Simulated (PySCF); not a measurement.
# SnCl₄: fields and orbitals, part 4 of 4

For SnCl₄, the scripts below localise its valence orbitals, measure its response to a uniform field, compute its lowest excited states, analyse its density (charges, bond critical points, surface potential) and see where an electron leaves and enters.

PySCF 2.14.0; Gaussian basis, gas phase.

### Step 9. Removing and adding an electron (B3LYP/def2-svp)

File input.py:

```python
import numpy as np
from pyscf import gto, scf, dft
from pyscf.scf import atom_ks, atom_hf
from scipy.linalg import block_diag

def solve(mol, dm0=None, hcore=None):
    mf = (dft.UKS if mol.spin else dft.RKS)(mol, xc='b3lyp')
    mf.grids.level = 3
    mf = mf.density_fit(auxbasis='def2-universal-jkfit')
    mf.conv_tol, mf.max_cycle = 1e-8, 80
    if hcore is not None:
        mf.get_hcore = lambda *args: hcore
    mf.kernel(dm0)
    if not mf.converged:
        mf = mf.newton().run(mf.mo_coeff, mf.mo_occ, max_cycle=30)
    assert mf.converged, 'SCF not converged'
    return mf

mol = gto.M(atom='''
Cl     1.84825    -1.33734     0.40273
Sn     0.00005    -0.00006    -0.00007
Cl    -1.84829    -1.33738    -0.40259
Cl     0.40272     1.33743    -1.84778
Cl    -0.40280     1.33748     1.84784
''', basis='def2-svp', ecp={'Sn': 'def2-svp'}, charge=0, spin=0, verbose=4)
mf = solve(mol)
out = dict(e0=mf.e_tot, dm0=mf.make_rdm1(), c=mf.mo_coeff, occ=mf.mo_occ, eps=mf.mo_energy)
for name, dq, spin in [('cation', 1, 1), ('anion', -1, 1)]:
    ion = mol.copy().set(charge=mol.charge + dq, spin=spin).build()
    mi = solve(ion)
    if spin and dq > 0 and mol.nao < 130:
        c, _, stable, _ = mi.stability(return_status=True)
        if not stable:
            mi = solve(ion, mi.make_rdm1(c, mi.mo_occ))
    print(name, 'vertical energy change / eV', (mi.e_tot - mf.e_tot) * 27.211386)
    out.update({'e_' + name: mi.e_tot, 'dm_' + name: mi.make_rdm1(), 's2_' + name: mi.spin_square()[0], 'eps_' + name: mi.mo_energy, 'occ_' + name: mi.mo_occ})
# spherically averaged free atoms, for the promolecule
atom_ks.AtomSphAverageRKS.init_guess_by_vsap = lambda self, mol=None: self.init_guess_by_minao(mol)  # core potentials
atm = atom_ks.get_atm_nrks(mol, xc='b3lyp')
pro = block_diag(*[(atm[a[0]][2] * atm[a[0]][3]) @ atm[a[0]][2].T for a in mol._atom])
np.savez('result.npz', pro=pro, **out)
```

Run with:

```
$ OMP_NUM_THREADS=1 python input.py
```

What it wrote:

```text
[ENV] PYSCF_TMPDIR <dir>
[ENV] PYSCF_MAX_MEMORY 1650
[INPUT] verbose = 4
[INPUT] num. atoms = 5
[INPUT] num. electrons = 90
[INPUT] charge = 0
[INPUT] spin (= nelec alpha-beta = 2S) = 0
[INPUT] symmetry False subgroup None
[INPUT] Mole.unit = angstrom
[INPUT] Symbol           X                Y                Z      unit          X                Y                Z       unit  Magmom
[INPUT]  1 Cl     1.848250000000  -1.337340000000   0.402730000000 AA    3.492686309727  -2.527206335426   0.761049402146 Bohr   0.0
[INPUT]  2 Sn     0.000050000000  -0.000060000000  -0.000070000000 AA    0.000094486306  -0.000113383567  -0.000132280829 Bohr   0.0
[INPUT]  3 Cl    -1.848290000000  -1.337380000000  -0.402590000000 AA   -3.492761898772  -2.527281924471  -0.760784840489 Bohr   0.0
[INPUT]  4 Cl     0.402720000000   1.337430000000  -1.847780000000 AA    0.761030504885   2.527376410777  -3.491798138449 Bohr   0.0
[INPUT]  5 Cl    -0.402800000000   1.337480000000   1.847840000000 AA   -0.761181682975   2.527470897083   3.491911522016 Bohr   0.0

nuclear repulsion = 584.31634690219
number of shells = 42
number of NR pGTOs = 205
number of NR cGTOs = 98
basis = def2-svp
ecp = {'Sn': 'def2-svp'}

******** <class 'pyscf.df.df_jk.DFRKS'> ********
method = DFRKS
initial guess = minao
damping factor = 0
level_shift factor = 0
DIIS = <class 'pyscf.scf.diis.CDIIS'>
diis_start_cycle = 1
diis_space = 8
diis_damp = 0
SCF conv_tol = 1e-08
SCF conv_tol_grad = None
SCF max_cycles = 80
direct_scf = False
XC library pyscf.dft.libxc version 7.0.0
    S. Lehtola, C. Steigemann, M. J.T. Oliveira, and M. A.L. Marques.,  SoftwareX 7, 1–5 (2018)
XC functionals = b3lyp
    P. J. Stephens, F. J. Devlin, C. F. Chabalowski, and M. J. Frisch.,  J. Phys. Chem. 98, 11623 (1994)
radial grids:
    Treutler-Ahlrichs [JCP 102, 346 (1995); DOI:10.1063/1.469408] (M4) radial grids

becke partition: Becke, JCP 88, 2547 (1988); DOI:10.1063/1.454033
pruning grids: <function nwchem_prune at 0xf85dd550f6a0>
grids dens level: 3
symmetrized grids: False
atomic radii adjust function: <function treutler_atomic_radii_adjust at 0xf85dd55505e0>
small_rho_cutoff = 0
Set gradient conv threshold to 0.0001
Initial guess from minao.
tot grids = 97480
******** <class 'pyscf.df.df.DF'> ********
auxbasis = def2-universal-jkfit
init E= -2032.28463887634
[... the frontier-level lines of each cycle are left out ...]
cycle= 1 E= -2052.81518738974  delta_E= -20.5  |g|= 2.91  |ddm|= 7.56
cycle= 2 E= -2051.56736419299  delta_E= 1.25  |g|= 3.93  |ddm|= 7.11
cycle= 3 E= -2054.79093831102  delta_E= -3.22  |g|= 0.231  |ddm|= 3.26
cycle= 4 E= -2054.80662654316  delta_E= -0.0157  |g|= 0.11  |ddm|= 0.549
cycle= 5 E= -2054.81058461849  delta_E= -0.00396  |g|= 0.0142  |ddm|= 0.163
cycle= 6 E= -2054.81062910541  delta_E= -4.45e-05  |g|= 0.00117  |ddm|= 0.0173
cycle= 7 E= -2054.81062932978  delta_E= -2.24e-07  |g|= 0.000621  |ddm|= 0.00209
cycle= 8 E= -2054.81062942807  delta_E= -9.83e-08  |g|= 6.44e-05  |ddm|= 0.000727
cycle= 9 E= -2054.81062942926  delta_E= -1.19e-09  |g|= 2.18e-05  |ddm|= 0.000105
Extra cycle  E= -2054.81062942913  delta_E= 1.27e-10  |g|= 2.91e-05  |ddm|= 7.48e-05
converged SCF energy = -2054.81062942913

******** <class 'pyscf.df.df_jk.DFUKS'> ********
method = DFUKS
initial guess = minao
damping factor = 0
level_shift factor = 0
DIIS = <class 'pyscf.scf.diis.CDIIS'>
diis_start_cycle = 1
diis_space = 8
diis_damp = 0
SCF conv_tol = 1e-08
SCF conv_tol_grad = None
SCF max_cycles = 80
direct_scf = False
number electrons alpha = 45  beta = 44
XC library pyscf.dft.libxc version 7.0.0
    S. Lehtola, C. Steigemann, M. J.T. Oliveira, and M. A.L. Marques.,  SoftwareX 7, 1–5 (2018)
XC functionals = b3lyp
    P. J. Stephens, F. J. Devlin, C. F. Chabalowski, and M. J. Frisch.,  J. Phys. Chem. 98, 11623 (1994)
radial grids:
    Treutler-Ahlrichs [JCP 102, 346 (1995); DOI:10.1063/1.469408] (M4) radial grids

becke partition: Becke, JCP 88, 2547 (1988); DOI:10.1063/1.454033
pruning grids: <function nwchem_prune at 0xf85dd550f6a0>
grids dens level: 3
symmetrized grids: False
atomic radii adjust function: <function treutler_atomic_radii_adjust at 0xf85dd55505e0>
small_rho_cutoff = 0
Set gradient conv threshold to 0.0001
tot grids = 97480
******** <class 'pyscf.df.df.DF'> ********
auxbasis = def2-universal-jkfit
init E= -2032.28463887634



cycle= 1 E= -2052.42994128466  delta_E= -20.1  |g|= 2.05  |ddm|= 5.38


cycle= 2 E= -2049.20646857469  delta_E= 3.22  |g|= 3.28  |ddm|= 5.12
cycle= 3 E= -2054.32100946695  delta_E= -5.11  |g|= 0.294  |ddm|= 2.68
cycle= 4 E= -2054.17981890142  delta_E= 0.141  |g|= 0.545  |ddm|= 1.23
cycle= 5 E= -2054.37871566427  delta_E= -0.199  |g|= 0.137  |ddm|= 0.709
cycle= 6 E= -2054.37060941537  delta_E= 0.00811  |g|= 0.17  |ddm|= 0.415
cycle= 7 E= -2054.39332682448  delta_E= -0.0227  |g|= 0.0343  |ddm|= 0.317
cycle= 8 E= -2054.39383508691  delta_E= -0.000508  |g|= 0.0255  |ddm|=  0.1
cycle= 9 E= -2054.39436749981  delta_E= -0.000532  |g|= 0.00803  |ddm|= 0.0481
...
uhf_internal: lowest eigs of H = [0.00558804 0.00561591 0.02271412]
<class 'pyscf.df.df_jk.DFUKS'> wavefunction is stable in the internal stability analysis
cation vertical energy change / eV 11.311417393801026

******** <class 'pyscf.df.df_jk.DFUKS'> ********
method = DFUKS
initial guess = minao
damping factor = 0
level_shift factor = 0
DIIS = <class 'pyscf.scf.diis.CDIIS'>
diis_start_cycle = 1
diis_space = 8
diis_damp = 0
SCF conv_tol = 1e-08
SCF conv_tol_grad = None
SCF max_cycles = 80
direct_scf = False
number electrons alpha = 46  beta = 45
XC library pyscf.dft.libxc version 7.0.0
    S. Lehtola, C. Steigemann, M. J.T. Oliveira, and M. A.L. Marques.,  SoftwareX 7, 1–5 (2018)
XC functionals = b3lyp
    P. J. Stephens, F. J. Devlin, C. F. Chabalowski, and M. J. Frisch.,  J. Phys. Chem. 98, 11623 (1994)
radial grids:
    Treutler-Ahlrichs [JCP 102, 346 (1995); DOI:10.1063/1.469408] (M4) radial grids

becke partition: Becke, JCP 88, 2547 (1988); DOI:10.1063/1.454033
pruning grids: <function nwchem_prune at 0xf85dd550f6a0>
grids dens level: 3
symmetrized grids: False
atomic radii adjust function: <function treutler_atomic_radii_adjust at 0xf85dd55505e0>
small_rho_cutoff = 0
Set gradient conv threshold to 0.0001
tot grids = 97480
******** <class 'pyscf.df.df.DF'> ********
auxbasis = def2-universal-jkfit
init E= -2032.28463887634


cycle= 1 E= -2052.77669326602  delta_E= -20.5  |g|= 2.08  |ddm|= 5.67
cycle= 2 E= -2051.43372250043  delta_E= 1.34  |g|= 2.94  |ddm|= 7.03
cycle= 3 E= -2054.83339524213  delta_E= -3.4  |g|= 0.202  |ddm|=  4.8
cycle= 4 E= -2054.85566699678  delta_E= -0.0223  |g|= 0.106  |ddm|= 0.591
cycle= 5 E= -2054.86257950622  delta_E= -0.00691  |g|= 0.00987  |ddm|= 0.132
cycle= 6 E= -2054.86262189114  delta_E= -4.24e-05  |g|= 0.00191  |ddm|= 0.0166
cycle= 7 E= -2054.86262370808  delta_E= -1.82e-06  |g|= 0.000618  |ddm|= 0.00495
cycle= 8 E= -2054.86262394158  delta_E= -2.34e-07  |g|= 4.75e-05  |ddm|= 0.00212
cycle= 9 E= -2054.86262394389  delta_E= -2.31e-09  |g|= 1.81e-05  |ddm|= 0.000168
Extra cycle  E= -2054.86262394381  delta_E= 7.78e-11  |g|= 2.25e-05  |ddm|= 8.53e-05
converged SCF energy = -2054.86262394381  <S^2> = 0.75154163  2S+1 = 2.001541
anion vertical energy change / eV -1.4148428088839533
Spherically averaged atomic KS for {'Sn', 'Cl'}

******** <class 'pyscf.scf.atom_ks.AtomSphAverageRKS'> ********
method = AtomSphAverageRKS
initial guess = vsap
damping factor = 0
level_shift factor = 0
diis_start_cycle = 1
diis_space = 12
SCF conv_tol = 1e-09
SCF conv_tol_grad = None
SCF max_cycles = 50
direct_scf = True
direct_scf_tol = 1e-13
XC library pyscf.dft.libxc version 7.0.0
    S. Lehtola, C. Steigemann, M. J.T. Oliveira, and M. A.L. Marques.,  SoftwareX 7, 1–5 (2018)
XC functionals = b3lyp
    P. J. Stephens, F. J. Devlin, C. F. Chabalowski, and M. J. Frisch.,  J. Phys. Chem. 98, 11623 (1994)
radial grids:
    Treutler-Ahlrichs [JCP 102, 346 (1995); DOI:10.1063/1.469408] (M4) radial grids

becke partition: Becke, JCP 88, 2547 (1988); DOI:10.1063/1.454033
pruning grids: <function nwchem_prune at 0xf85dd550f6a0>
grids dens level: 3
symmetrized grids: False
atomic radii adjust function: <function treutler_atomic_radii_adjust at 0xf85dd55505e0>
User specified grid scheme (100, 434)
small_rho_cutoff = 0
Set gradient conv threshold to 3.16228e-05
tot grids = 23744
init E= 124.398509649549
cycle= 1 E= 124.357095231819  delta_E= -0.0414  |g|=    0  |ddm|= 0.143
cycle= 2 E= 124.356707812756  delta_E= -0.000387  |g|=    0  |ddm|= 0.106
cycle= 3 E= 124.356545410788  delta_E= -0.000162  |g|=    0  |ddm|= 0.0531
cycle= 4 E= 124.356526815026  delta_E= -1.86e-05  |g|=    0  |ddm|= 0.0234
cycle= 5 E= 124.35651842998  delta_E= -8.39e-06  |g|=    0  |ddm|= 0.0117
cycle= 6 E= 124.356517623635  delta_E= -8.06e-07  |g|=    0  |ddm|= 0.00488
cycle= 7 E= 124.356517260229  delta_E= -3.63e-07  |g|=    0  |ddm|= 0.00244
cycle= 8 E= 124.356517225267  delta_E= -3.5e-08  |g|=    0  |ddm|= 0.00102
cycle= 9 E= 124.356517209511  delta_E= -1.58e-08  |g|=    0  |ddm|= 0.000508
cycle= 10 E= 124.356517207996  delta_E= -1.52e-09  |g|=    0  |ddm|= 0.000211
cycle= 11 E= 124.356517207235  delta_E= -7.62e-10  |g|=    0  |ddm|= 6.52e-05
Extra cycle  E= 124.35651720722  delta_E= -1.44e-11  |g|=    0  |ddm|= 2.02e-05
Atomic HF for atom  Cl  converged. SCF energy = 124.35651720722

******** <class 'pyscf.scf.atom_ks.AtomSphAverageRKS'> ********
method = AtomSphAverageRKS
initial guess = vsap
damping factor = 0
level_shift factor = 0
diis_start_cycle = 1
diis_space = 12
SCF conv_tol = 1e-09
SCF conv_tol_grad = None
SCF max_cycles = 50
direct_scf = True
direct_scf_tol = 1e-13
XC library pyscf.dft.libxc version 7.0.0
    S. Lehtola, C. Steigemann, M. J.T. Oliveira, and M. A.L. Marques.,  SoftwareX 7, 1–5 (2018)
XC functionals = b3lyp
    P. J. Stephens, F. J. Devlin, C. F. Chabalowski, and M. J. Frisch.,  J. Phys. Chem. 98, 11623 (1994)
radial grids:
    Treutler-Ahlrichs [JCP 102, 346 (1995); DOI:10.1063/1.469408] (M4) radial grids

becke partition: Becke, JCP 88, 2547 (1988); DOI:10.1063/1.454033
pruning grids: <function nwchem_prune at 0xf85dd550f6a0>
grids dens level: 3
symmetrized grids: False
atomic radii adjust function: <function treutler_atomic_radii_adjust at 0xf85dd55505e0>
User specified grid scheme (100, 434)
small_rho_cutoff = 0
Set gradient conv threshold to 3.16228e-05
tot grids = 22968
init E= 392.466774367226
cycle= 1 E= 370.646246469468  delta_E= -21.8  |g|=    0  |ddm|= 6.28
cycle= 2 E= 370.34832703077  delta_E= -0.298  |g|=    0  |ddm|= 4.58
cycle= 3 E= 370.067524561265  delta_E= -0.281  |g|=    0  |ddm|= 2.04
cycle= 4 E= 370.054788454031  delta_E= -0.0127  |g|=    0  |ddm|= 0.877
cycle= 5 E= 370.045459450268  delta_E= -0.00933  |g|=    0  |ddm|= 0.422
cycle= 6 E= 370.045052778828  delta_E= -0.000407  |g|=    0  |ddm|= 0.15
cycle= 7 E= 370.044775434981  delta_E= -0.000277  |g|=    0  |ddm|= 0.0747
cycle= 8 E= 370.044762794845  delta_E= -1.26e-05  |g|=    0  |ddm|= 0.0263
cycle= 9 E= 370.044754286217  delta_E= -8.51e-06  |g|=    0  |ddm|= 0.0131
cycle= 10 E= 370.04475389482  delta_E= -3.91e-07  |g|=    0  |ddm|= 0.00462
cycle= 11 E= 370.044753631961  delta_E= -2.63e-07  |g|=    0  |ddm|= 0.00231
cycle= 12 E= 370.044753619849  delta_E= -1.21e-08  |g|=    0  |ddm|= 0.000813
cycle= 13 E= 370.044753611718  delta_E= -8.13e-09  |g|=    0  |ddm|= 0.000407
cycle= 14 E= 370.044753611343  delta_E= -3.75e-10  |g|=    0  |ddm|= 0.000143
Extra cycle  E= 370.044753611186  delta_E= -1.57e-10  |g|=    0  |ddm|= 9.27e-05
Atomic HF for atom  Sn  converged. SCF energy = 370.044753611186
```

It took 4.9 min on 1 thread of Arm Neoverse N1, shared host; peak memory 0.55 GiB.

### Step 10. Analysis of result.npz

Fukui function at fixed geometry.

f⁺ (Hirshfeld-condensed), largest first: Sn2 (0.22) and Cl1, Cl3, Cl4 and Cl5 (0.19 each); the vertical electron affinity is 1.42 eV (rough: the basis has no diffuse functions). Orbital relaxation makes it negative in places (0.12 e in all).

| atom | f⁺ | charge |
| --- | --- | --- |
| Cl1 | +0.19 | −0.13 |
| Sn2 | +0.22 | +0.51 |
| Cl3 | +0.19 | −0.13 |
| Cl4 | +0.19 | −0.13 |
| Cl5 | +0.19 | −0.13 |

### Step 11. Results

What follows sums up all 4 parts.

| quantity | value |
| --- | --- |
| localised occupied orbitals above −45 eV (B3LYP/def2-tzvp) | 21 |
| polarisability along the field (HF/def2-svpd) | 85.9 bohr³ |
| lowest singlet excitation (HF/def2-svpd) | 6.75 eV |
| dipole moment (r2SCAN/def2-tzvp) | 0.00 D |
| HOMO, LUMO (r2SCAN/def2-tzvp) | -8.71, -4.25 eV |
| vertical electron affinity (B3LYP/def2-svp) | 1.42 eV |

In words: At r2SCAN/def2-tzvp: The highest Hirshfeld charge is on Sn2 (+0.56 e), the lowest on Cl1, Cl3, Cl4 and Cl5 (−0.14 e). The geometry was not optimised at these levels.
